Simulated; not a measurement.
# HfO2: N on a O site, part 3 of 3

Aim: put N on a O site into a supercell of HfO2, relax it, and see where its spin, its levels and any extra charge sit.

DFT PBE, scalar-relativistic, plane waves, PAW.

### Step 5. Energy-resolved densities of the defect cell

File input.yaml:

```yaml
crystal:
  lattice:
    - [3.558019, -3.558019, -5.171861]
    - [3.558019, -3.558019, 5.171861]
    - [-7.116039, -7.116039, 0.0]
  atoms:
    - { symbol: Hf, position: [0.746397643, 0.2437545363, 0.7439821453] }
    - { symbol: Hf, position: [0.2524455919, 0.7471230183, 0.7458899546] }
    - { symbol: Hf, position: [0.4965173884, -0.0050957836, 0.4985109129] }
    - { symbol: Hf, position: [-0.0037395653, 0.4976009528, 0.4962180956] }
    - { symbol: Hf, position: [0.2512286798, 0.747889274, 0.2469461781] }
    - { symbol: Hf, position: [0.7435268311, 0.2464094234, 0.2482669508] }
    - { symbol: Hf, position: [-0.0026869486, 0.4978736054, -0.0028026375] }
    - { symbol: Hf, position: [0.4962231804, -0.0075856155, -0.0010798067] }
    - { symbol: Hf, position: [0.0002844327, -0.0019120903, -0.0023998891] }
    - { symbol: Hf, position: [0.4995044002, 0.4957217671, -0.0009514869] }
    - { symbol: Hf, position: [0.7507039848, 0.7472728716, 0.7474479575] }
    - { symbol: Hf, position: [0.2366351661, 0.2483418416, 0.7437034379] }
    - { symbol: Hf, position: [0.4978795623, 0.4970164197, 0.4993484136] }
    - { symbol: Hf, position: [-0.0025626861, -0.0055878285, 0.4943043066] }
    - { symbol: Hf, position: [0.2425163776, 0.2502765779, 0.2475801669] }
    - { symbol: Hf, position: [0.7506990905, 0.7459144643, 0.2468851218] }
    - { symbol: "N", position: [0.5408962848, 0.2346545182, 0.8890586899], spin: 0.52 }
    - { symbol: O, position: [0.039515332, 0.7307678176, 0.8784893012], spin: 0.02 }
    - { symbol: O, position: [0.2736973843, 0.9782691208, 0.6260178489] }
    - { symbol: O, position: [0.7761936367, 0.4786703138, 0.6288589073] }
    - { symbol: O, position: [0.0288171203, 0.7281769335, 0.3760478875] }
    - { symbol: O, position: [0.5331575581, 0.2304774125, 0.3883895611], spin: 0.01 }
    - { symbol: O, position: [0.7805158146, 0.4780750754, 0.1306610143] }
    - { symbol: O, position: [0.2746578493, 0.9792550523, 0.1266258823] }
    - { symbol: O, position: [0.7374797208, 0.5426037742, 0.8856234046], spin: 0.01 }
    - { symbol: O, position: [0.2341806014, 0.0337026533, 0.8769740645], spin: 0.05 }
    - { symbol: O, position: [0.4779583438, 0.2777050619, 0.6362793901], spin: 0.06 }
    - { symbol: O, position: [0.9785436694, 0.7752704718, 0.6256831649] }
    - { symbol: O, position: [0.2297622259, 0.027925923, 0.3759284961] }
    - { symbol: O, position: [0.7288112027, 0.5301407041, 0.3801637524] }
    - { symbol: O, position: [0.978291291, 0.7773132049, 0.126198857] }
    - { symbol: O, position: [0.4809437522, 0.2840968064, 0.140952326], spin: 0.01 }
    - { symbol: O, position: [0.9740814718, 0.2759059767, 0.8683897729], spin: 0.01 }
    - { symbol: O, position: [0.472637495, 0.7694650575, 0.8763611343] }
    - { symbol: O, position: [0.7245564645, 0.019274317, 0.6210545177], spin: 0.01 }
    - { symbol: O, position: [0.22216936, 0.5212226056, 0.623397903] }
    - { symbol: O, position: [0.4707755783, 0.7685318897, 0.3786882246] }
    - { symbol: O, position: [0.9735528836, 0.2730004456, 0.370180093] }
    - { symbol: O, position: [0.2253552595, 0.5246171796, 0.122626291] }
    - { symbol: O, position: [0.7269187311, 0.0248842996, 0.1207241836], spin: 0.01 }
    - { symbol: O, position: [0.7785979334, 0.972603912, 0.871156635], spin: 0.03 }
    - { symbol: O, position: [0.2774420647, 0.4675025273, 0.8726939122], spin: 0.06 }
    - { symbol: O, position: [0.521007608, 0.7228692106, 0.6274703828] }
    - { symbol: O, position: [0.0203431543, 0.2241934283, 0.6165623665], spin: 0.01 }
    - { symbol: O, position: [0.2718606235, 0.4720841203, 0.3749831059] }
    - { symbol: O, position: [0.771176748, 0.9728154283, 0.3710987684] }
    - { symbol: O, position: [0.0242992637, 0.227571757, 0.1188878142] }
    - { symbol: O, position: [0.5225559971, 0.7254552313, 0.1291407111] }
magnetization:
  spin_polarized: true
basis:
  ecutwfc: 420
  fft_grid_basis: typed
kpoints:
  mp_grid: { grid: [2, 2, 1] }
hamiltonian:
  xc: pbe
  pseudopotentials: { kind: paw }
scf:
  occupations: { method: gaussian, width: 0.05 }
  n_extra_bands: 18
output:
  forces: true
  stress: false
  eigenvalues: true
  bader: false
  write_density: false
  volumetric_format: npy
  populations: true
  band_densities:
    - { e_range: [-0.89, -0.28] }
    - { e_range: [0.28, 0.89] }
    - { e_range: [0.26, 0.47] }
  dos:
    e_range: [-30, 8]
    de: 0.02
    method: { smearing: { sigma: 0.03, scheme: gaussian } }
    projected: { site_lists: { Hf: [Hf], "N": ["N"], O: [O] } }
checkpoint:
  read: start.run
  write: ck
  compress: false
  write_wavefunctions: false
  write_every: 100000
```

Launch:

```
$ dft run input.yaml --threads 4 --pin off --max-ram 10240MiB --backend cpu --events-out ev --progress --plain --runs-dir out
```

The log of the run (excerpt; [...] marks lines left out):

```text
Warning: the band count 322 (scf.n_extra_bands) hosts the net moment |M| = 0.8100 μB (N_el = 607) but caps the reachable moment at 2·n_bands − N_el = 37.0000 μB, below the 365 bands that the automatic rule leaves for it — a moment growing past the seed, or the majority channel's smearing [...]
Warning: checkpoint.read: spin seed differs: saved 527d0dc188bc…, current b90ae8149795…; the loaded state replaces the seed-built initial guess (but the starting_ns of a DFT+U solve that opens without the state's occupation matrices), so the run may converge into the producing seed's [...]
Warning: RAYON_NUM_THREADS=4 ignored (pool sized by the plan → 4); use --threads N
[...]
    36      O      6.6624     0.0017
    37      O      6.6728     0.0033
    38      O      6.6697     0.0004
    39      O      6.6695     0.0114
    40      O      6.6585     0.0318
    41      O      6.6506     0.0662
    42      O      6.6697     0.0008
    43      O      6.6548     0.0075
    44      O      6.6682     0.0007
    45      O      6.6696     0.0019
    46      O      6.6613     0.0014
    47      O      6.6755    -0.0004
  spilling = 0.002399 (of n_electrons = 607.000000)
--- Band densities, each state counted as filled ---
  window                                       electrons  max residual (eV)  cut levels
  e_range: [-0.89, -0.28]            3.000000 + 2.000000             4.6e-6           0
  e_range: [0.28, 0.89]              0.000000 + 1.000000             4.0e-6           0
  e_range: [0.26, 0.47]              0.000000 + 1.000000             4.0e-6           0
```

Wall time 3.4 min (4 threads of Arm Neoverse V1, shared host); peak memory 4.6 GiB.

A state near the Fermi level.

The state is localised: about 85 % lies on the atoms within 3.2 Å of the site, which are 25 % of all atoms; mostly on the N atom at the site (55 %) and three O atoms 2.5 Å from the site (20 % together). Its character is N 2p (55 %), O 2p (30 %) and Hf 5d (15 %). The window holds 1 spin-orbital, empty, all of one spin. The perfect supercell's gap is 4.8 eV at this level.

### Step 6. The defect with charge -1

File input.yaml:

```yaml
crystal:
  lattice:
    - [3.558019, -3.558019, -5.171861]
    - [3.558019, -3.558019, 5.171861]
    - [-7.116039, -7.116039, 0.0]
  atoms:
    - { symbol: Hf, position: [0.746397643, 0.2437545363, 0.7439821453], spin: 0.2 }
    - { symbol: Hf, position: [0.2524455919, 0.7471230183, 0.7458899546] }
    - { symbol: Hf, position: [0.4965173884, -0.0050957836, 0.4985109129] }
    - { symbol: Hf, position: [-0.0037395653, 0.4976009528, 0.4962180956] }
    - { symbol: Hf, position: [0.2512286798, 0.747889274, 0.2469461781] }
    - { symbol: Hf, position: [0.7435268311, 0.2464094234, 0.2482669508] }
    - { symbol: Hf, position: [-0.0026869486, 0.4978736054, -0.0028026375] }
    - { symbol: Hf, position: [0.4962231804, -0.0075856155, -0.0010798067], spin: 0.2 }
    - { symbol: Hf, position: [0.0002844327, -0.0019120903, -0.0023998891] }
    - { symbol: Hf, position: [0.4995044002, 0.4957217671, -0.0009514869], spin: 0.2 }
    - { symbol: Hf, position: [0.7507039848, 0.7472728716, 0.7474479575] }
    - { symbol: Hf, position: [0.2366351661, 0.2483418416, 0.7437034379], spin: 0.2 }
    - { symbol: Hf, position: [0.4978795623, 0.4970164197, 0.4993484136] }
    - { symbol: Hf, position: [-0.0025626861, -0.0055878285, 0.4943043066] }
    - { symbol: Hf, position: [0.2425163776, 0.2502765779, 0.2475801669] }
    - { symbol: Hf, position: [0.7506990905, 0.7459144643, 0.2468851218] }
    - { symbol: "N", position: [0.5408962848, 0.2346545182, 0.8890586899], spin: 0.52 }
    - { symbol: O, position: [0.039515332, 0.7307678176, 0.8784893012] }
    - { symbol: O, position: [0.2736973843, 0.9782691208, 0.6260178489] }
    - { symbol: O, position: [0.7761936367, 0.4786703138, 0.6288589073] }
    - { symbol: O, position: [0.0288171203, 0.7281769335, 0.3760478875] }
    - { symbol: O, position: [0.5331575581, 0.2304774125, 0.3883895611] }
    - { symbol: O, position: [0.7805158146, 0.4780750754, 0.1306610143] }
    - { symbol: O, position: [0.2746578493, 0.9792550523, 0.1266258823] }
    - { symbol: O, position: [0.7374797208, 0.5426037742, 0.8856234046] }
    - { symbol: O, position: [0.2341806014, 0.0337026533, 0.8769740645], spin: 0.05 }
    - { symbol: O, position: [0.4779583438, 0.2777050619, 0.6362793901], spin: 0.06 }
    - { symbol: O, position: [0.9785436694, 0.7752704718, 0.6256831649] }
    - { symbol: O, position: [0.2297622259, 0.027925923, 0.3759284961] }
    - { symbol: O, position: [0.7288112027, 0.5301407041, 0.3801637524] }
    - { symbol: O, position: [0.978291291, 0.7773132049, 0.126198857] }
    - { symbol: O, position: [0.4809437522, 0.2840968064, 0.140952326] }
    - { symbol: O, position: [0.9740814718, 0.2759059767, 0.8683897729] }
    - { symbol: O, position: [0.472637495, 0.7694650575, 0.8763611343] }
    - { symbol: O, position: [0.7245564645, 0.019274317, 0.6210545177] }
    - { symbol: O, position: [0.22216936, 0.5212226056, 0.623397903] }
    - { symbol: O, position: [0.4707755783, 0.7685318897, 0.3786882246] }
    - { symbol: O, position: [0.9735528836, 0.2730004456, 0.370180093] }
    - { symbol: O, position: [0.2253552595, 0.5246171796, 0.122626291] }
    - { symbol: O, position: [0.7269187311, 0.0248842996, 0.1207241836] }
    - { symbol: O, position: [0.7785979334, 0.972603912, 0.871156635] }
    - { symbol: O, position: [0.2774420647, 0.4675025273, 0.8726939122], spin: 0.06 }
    - { symbol: O, position: [0.521007608, 0.7228692106, 0.6274703828] }
    - { symbol: O, position: [0.0203431543, 0.2241934283, 0.6165623665] }
    - { symbol: O, position: [0.2718606235, 0.4720841203, 0.3749831059] }
    - { symbol: O, position: [0.771176748, 0.9728154283, 0.3710987684] }
    - { symbol: O, position: [0.0242992637, 0.227571757, 0.1188878142] }
    - { symbol: O, position: [0.5225559971, 0.7254552313, 0.1291407111] }
magnetization:
  spin_polarized: true
total_charge: -1
basis:
  ecutwfc: 420
  fft_grid_basis: typed
kpoints:
  mp_grid: { grid: [2, 2, 1] }
hamiltonian:
  xc: pbe
  pseudopotentials: { kind: paw }
scf:
  occupations: { method: gaussian, width: 0.05 }
output:
  forces: true
  stress: false
  eigenvalues: true
  bader: true
  write_density: true
  volumetric_format: npy
  populations: true
```

Launch:

```
$ dft run input.yaml --threads 4 --pin off --max-ram 10240MiB --backend cpu --events-out ev --progress --plain --runs-dir out
```

The log of the run (excerpt; [...] marks lines left out):

```text
Warning: RAYON_NUM_THREADS=4 ignored (pool sized by the plan → 4); use --threads N
[...]
[... 5 set-up lines as earlier in the session ...]
[...]
Crystal: 48 atoms, lattice volume = 523.785 Å³
Basis set: ecut = 420 eV, 10233 PW (Γ), exchange–correlation on 100×100×144 points (8 copies of the dense FFT grid, shifted against one another)
[...]
WARN: the starting moments were not kept: the SCF closed with an absolute magnetisation of 2.2e-6 μB, where they sum to 1.49 μB in size (8 sites). That is at most 0.1 of that sum. Measured as dr2_m measures the in/out step, that magnetisation stands 1.0e-13 eV from none, at or under the [...]
    34      O     -1.3372     0.0029     0.0000
    35      O     -1.3370     0.0027     0.0000
    36      O     -1.3328     0.0028     0.0000
    37      O     -1.3422     0.0027     0.0000
    38      O     -1.3360     0.0027     0.0000
    39      O     -1.3376     0.0027     0.0000
    40      O     -1.3250     0.0029     0.0000
    41      O     -1.3286     0.0027     0.0000
    42      O     -1.3404     0.0027     0.0000
    43      O     -1.3362     0.0029     0.0000
    44      O     -1.3367     0.0027     0.0000
    45      O     -1.3401     0.0028     0.0000
    46      O     -1.3290     0.0029     0.0000
    47      O     -1.3452     0.0026     0.0000
  estimated error of the sums over rays = 8.2e-4 e
```

Run time: 3.3 min. Hardware: 4 threads of Arm Neoverse V1, shared host; peak memory 3.7 GiB.

### Step 7. Outcome

This closing draws on all 3 parts.

| quantity | value |
| --- | --- |
| gap of the perfect supercell on its mesh | 4.77 eV |
| neutral defect | moment 1.00 μB, largest force 0.01 eV/Å |
| charge -1 | moment 0.00 μB, largest force 2.91 eV/Å |

**Reading.** The supercell carries 1.0 μB. The unpaired spin is localised: about 90 % lies on the atoms within 3.2 Å of the site, which are 25 % of all atoms; mostly on the N atom at the site (65 %) and three O atoms 2.5 Å from the site (20 % together). The state is localised: about 85 % lies on the atoms within 3.2 Å of the site, which are 25 % of all atoms; mostly on the N atom at the site (55 %) and three O atoms 2.5 Å from the site (20 % together). Its character is N 2p (55 %), O 2p (30 %) and Hf 5d (15 %). In a cell this small the defect feels its images, so levels broaden into bands. A semilocal functional narrows the host's gap and tends to spread defect states. These runs have no spin-orbit coupling; with Hf it would split and shift bands.
